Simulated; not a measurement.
Molecular dynamics of Rb₃ScCl₆

Input:

```yaml
crystal:
  lattice:
    - [10.6873, 5.34365, 5.34365]
    - [5.34365, 10.6873, 5.34365]
    - [5.34365, 5.34365, 10.6873]
  atoms:
    - { symbol: Rb, position: [0.125, 0.125, 0.125] }
    - { symbol: Rb, position: [0.375, 0.375, 0.375] }
    - { symbol: Rb, position: [0.25, 0.25, 0.25] }
    - { symbol: Sc, position: [0.0, 0.0, 0.0] }
    - { symbol: Cl, position: [0.65515, 0.11495, 0.11495] }
    - { symbol: Cl, position: [0.11495, 0.65515, 0.11495] }
    - { symbol: Cl, position: [0.84485, 0.38505, 0.38505] }
    - { symbol: Cl, position: [0.38505, 0.84485, 0.38505] }
    - { symbol: Cl, position: [0.11495, 0.11495, 0.65515] }
    - { symbol: Cl, position: [0.38505, 0.38505, 0.84485] }
    - { symbol: Rb, position: [0.625, 0.625, 0.625] }
    - { symbol: Rb, position: [0.875, 0.875, 0.875] }
    - { symbol: Rb, position: [0.75, 0.75, 0.75] }
    - { symbol: Sc, position: [0.5, 0.5, 0.5] }
    - { symbol: Cl, position: [0.15515, 0.61495, 0.61495] }
    - { symbol: Cl, position: [0.61495, 0.15515, 0.61495] }
    - { symbol: Cl, position: [0.34485, 0.88505, 0.88505] }
    - { symbol: Cl, position: [0.88505, 0.34485, 0.88505] }
    - { symbol: Cl, position: [0.61495, 0.61495, 0.15515] }
    - { symbol: Cl, position: [0.88505, 0.88505, 0.34485] }
basis:
  ecutwfc: 420.0
kpoints:
  mp_grid: { grid: [2, 2, 2] }
hamiltonian:
  xc: pbe
scf:
  occupations: { method: fermi_dirac, width: 0.36 }
  lower_state_search: "off"
md:
  timestep: 2.25
  n_steps: 90
  ensemble: nvt_langevin
  temperature: 4200.0
  initial_velocities: maxwell_boltzmann
  seed: 575606
  friction: 0.02
```

Launched with:

```bash
$ dft run input.yaml --threads 2 --pin off --max-ram 5120MiB --backend cpu --events-out ev --progress --plain --runs-dir out
```

It starts from an unrelaxed structure (largest force component 0.26 eV/Å).

Output, in part (one step line in 2):

```
md step     0: t =     0.00 fs  T =  3990.0 K  F+E_penalty+E_count = -36869.69753844 eV  E_kin = 10.314948 eV  (7 SCF iters)
md step     2: t =     4.50 fs  T =  3659.5 K  F+E_penalty+E_count = -36869.50873306 eV  E_kin = 9.460422 eV  (8 SCF iters)
md step     4: t =     9.00 fs  T =  4095.0 K  F+E_penalty+E_count = -36869.02562482 eV  E_kin = 10.586493 eV  (8 SCF iters)
md step     6: t =    13.50 fs  T =  4080.3 K  F+E_penalty+E_count = -36868.37496539 eV  E_kin = 10.548494 eV  (6 SCF iters)
md step     8: t =    18.00 fs  T =  4278.5 K  F+E_penalty+E_count = -36867.60673330 eV  E_kin = 11.060802 eV  (7 SCF iters)
md step    10: t =    22.50 fs  T =  3685.8 K  F+E_penalty+E_count = -36866.85213129 eV  E_kin = 9.528439 eV  (8 SCF iters)
md step    12: t =    27.00 fs  T =  3982.3 K  F+E_penalty+E_count = -36866.44616885 eV  E_kin = 10.294923 eV  (7 SCF iters)
md step    14: t =    31.50 fs  T =  3970.9 K  F+E_penalty+E_count = -36866.26026468 eV  E_kin = 10.265629 eV  (6 SCF iters)
md step    16: t =    36.00 fs  T =  3962.1 K  F+E_penalty+E_count = -36866.09849486 eV  E_kin = 10.242883 eV  (7 SCF iters)
md step    18: t =    40.50 fs  T =  3659.3 K  F+E_penalty+E_count = -36865.86102092 eV  E_kin = 9.459962 eV  (7 SCF iters)
md step    20: t =    45.00 fs  T =  3545.7 K  F+E_penalty+E_count = -36865.60364862 eV  E_kin = 9.166441 eV  (9 SCF iters)
md step    22: t =    49.50 fs  T =  4107.4 K  F+E_penalty+E_count = -36865.07960509 eV  E_kin = 10.618562 eV  (7 SCF iters)
md step    24: t =    54.00 fs  T =  3445.8 K  F+E_penalty+E_count = -36864.38690251 eV  E_kin = 8.908126 eV  (7 SCF iters)
md step    26: t =    58.50 fs  T =  2940.7 K  F+E_penalty+E_count = -36863.59704535 eV  E_kin = 7.602391 eV  (7 SCF iters)
md step    28: t =    63.00 fs  T =  3517.8 K  F+E_penalty+E_count = -36862.98611420 eV  E_kin = 9.094113 eV  (7 SCF iters)
md step    30: t =    67.50 fs  T =  3618.9 K  F+E_penalty+E_count = -36862.73860208 eV  E_kin = 9.355543 eV  (9 SCF iters)
md step    32: t =    72.00 fs  T =  4179.1 K  F+E_penalty+E_count = -36862.75525556 eV  E_kin = 10.803818 eV  (7 SCF iters)
md step    34: t =    76.50 fs  T =  4017.9 K  F+E_penalty+E_count = -36863.00130965 eV  E_kin = 10.387081 eV  (7 SCF iters)
md step    36: t =    81.00 fs  T =  4613.2 K  F+E_penalty+E_count = -36863.42887616 eV  E_kin = 11.926093 eV  (7 SCF iters)
md step    38: t =    85.50 fs  T =  4224.7 K  F+E_penalty+E_count = -36863.81624991 eV  E_kin = 10.921692 eV  (7 SCF iters)
md step    40: t =    90.00 fs  T =  4745.6 K  F+E_penalty+E_count = -36864.00101470 eV  E_kin = 12.268277 eV  (9 SCF iters)
md step    42: t =    94.50 fs  T =  4698.9 K  F+E_penalty+E_count = -36863.82197532 eV  E_kin = 12.147505 eV  (7 SCF iters)
md step    44: t =    99.00 fs  T =  3679.2 K  F+E_penalty+E_count = -36863.37692859 eV  E_kin = 9.511515 eV  (7 SCF iters)
md step    46: t =   103.50 fs  T =  3330.7 K  F+E_penalty+E_count = -36862.83724892 eV  E_kin = 8.610491 eV  (7 SCF iters)
md step    48: t =   108.00 fs  T =  3080.9 K  F+E_penalty+E_count = -36862.68707029 eV  E_kin = 7.964697 eV  (7 SCF iters)
md step    50: t =   112.50 fs  T =  3551.5 K  F+E_penalty+E_count = -36862.87073207 eV  E_kin = 9.181405 eV  (8 SCF iters)
md step    52: t =   117.00 fs  T =  4010.6 K  F+E_penalty+E_count = -36863.21982953 eV  E_kin = 10.368296 eV  (7 SCF iters)
md step    54: t =   121.50 fs  T =  4525.0 K  F+E_penalty+E_count = -36863.53807453 eV  E_kin = 11.697943 eV  (7 SCF iters)
md step    56: t =   126.00 fs  T =  4274.6 K  F+E_penalty+E_count = -36863.52338825 eV  E_kin = 11.050776 eV  (7 SCF iters)
md step    58: t =   130.50 fs  T =  4587.4 K  F+E_penalty+E_count = -36863.06647265 eV  E_kin = 11.859399 eV  (7 SCF iters)
md step    60: t =   135.00 fs  T =  3750.3 K  F+E_penalty+E_count = -36862.23948695 eV  E_kin = 9.695170 eV  (9 SCF iters)
md step    62: t =   139.50 fs  T =  3428.7 K  F+E_penalty+E_count = -36861.51947611 eV  E_kin = 8.863998 eV  (7 SCF iters)
md step    64: t =   144.00 fs  T =  3515.8 K  F+E_penalty+E_count = -36861.37399317 eV  E_kin = 9.089020 eV  (7 SCF iters)
md step    66: t =   148.50 fs  T =  3905.1 K  F+E_penalty+E_count = -36861.45603661 eV  E_kin = 10.095562 eV  (6 SCF iters)
md step    68: t =   153.00 fs  T =  3901.4 K  F+E_penalty+E_count = -36861.46785882 eV  E_kin = 10.085888 eV  (7 SCF iters)
md step    70: t =   157.50 fs  T =  4281.1 K  F+E_penalty+E_count = -36861.19085337 eV  E_kin = 11.067626 eV  (9 SCF iters)
md step    72: t =   162.00 fs  T =  4303.4 K  F+E_penalty+E_count = -36860.97297097 eV  E_kin = 11.125130 eV  (7 SCF iters)
md step    74: t =   166.50 fs  T =  4042.8 K  F+E_penalty+E_count = -36861.05522950 eV  E_kin = 10.451364 eV  (7 SCF iters)
md step    76: t =   171.00 fs  T =  4443.9 K  F+E_penalty+E_count = -36861.39883927 eV  E_kin = 11.488276 eV  (7 SCF iters)
md step    78: t =   175.50 fs  T =  4789.1 K  F+E_penalty+E_count = -36861.72049520 eV  E_kin = 12.380697 eV  (7 SCF iters)
md step    80: t =   180.00 fs  T =  4603.3 K  F+E_penalty+E_count = -36861.75852832 eV  E_kin = 11.900558 eV  (9 SCF iters)
md step    82: t =   184.50 fs  T =  4029.9 K  F+E_penalty+E_count = -36862.11637176 eV  E_kin = 10.417987 eV  (7 SCF iters)
md step    84: t =   189.00 fs  T =  4595.8 K  F+E_penalty+E_count = -36862.50265533 eV  E_kin = 11.881123 eV  (7 SCF iters)
md step    86: t =   193.50 fs  T =  4073.0 K  F+E_penalty+E_count = -36862.66013386 eV  E_kin = 10.529444 eV  (7 SCF iters)
md step    88: t =   198.00 fs  T =  3372.4 K  F+E_penalty+E_count = -36862.54594497 eV  E_kin = 8.718452 eV  (7 SCF iters)
md step    90: t =   202.50 fs  T =  3862.5 K  F+E_penalty+E_count = -36862.82398062 eV  E_kin = 9.985350 eV  (9 SCF iters)
```

All steps were run. A run of 0.2 ps of so small a system gives no equilibrium averages.

Mean squared displacements from the first frame to the last, about the centre of mass: Rb 1.43 Å², Sc 0.17 Å², Cl 0.79 Å².

Last frame:

```xyz
20
Lattice="10.6873 5.3437 5.3437 5.3437 10.6873 5.3437 5.3437 5.3437 10.6873" Properties=species:S:1:pos:R:3
Rb 3.188 1.981 2.527
Rb 8.365 7.452 8.190
Rb 6.005 5.005 5.852
Sc 0.596 -0.288 0.456
Cl 8.624 5.001 5.965
Cl 5.289 8.423 5.146
Cl 13.729 10.868 9.945
Cl 9.678 13.232 10.659
Cl 6.266 5.291 8.540
Cl 11.481 11.182 12.909
Rb 12.454 13.110 11.143
Rb 19.961 18.300 18.871
Rb 16.823 15.500 16.626
Sc 11.117 9.999 10.776
Cl 8.696 9.243 11.123
Cl 11.511 8.181 11.645
Cl 13.692 15.290 16.560
Cl 16.373 12.757 16.265
Cl 10.843 10.891 8.407
Cl 16.182 16.219 13.893
```

Time of the run: 21 min on 2 threads of Arm Neoverse V2, on a shared host, peak memory 1.6 GiB.
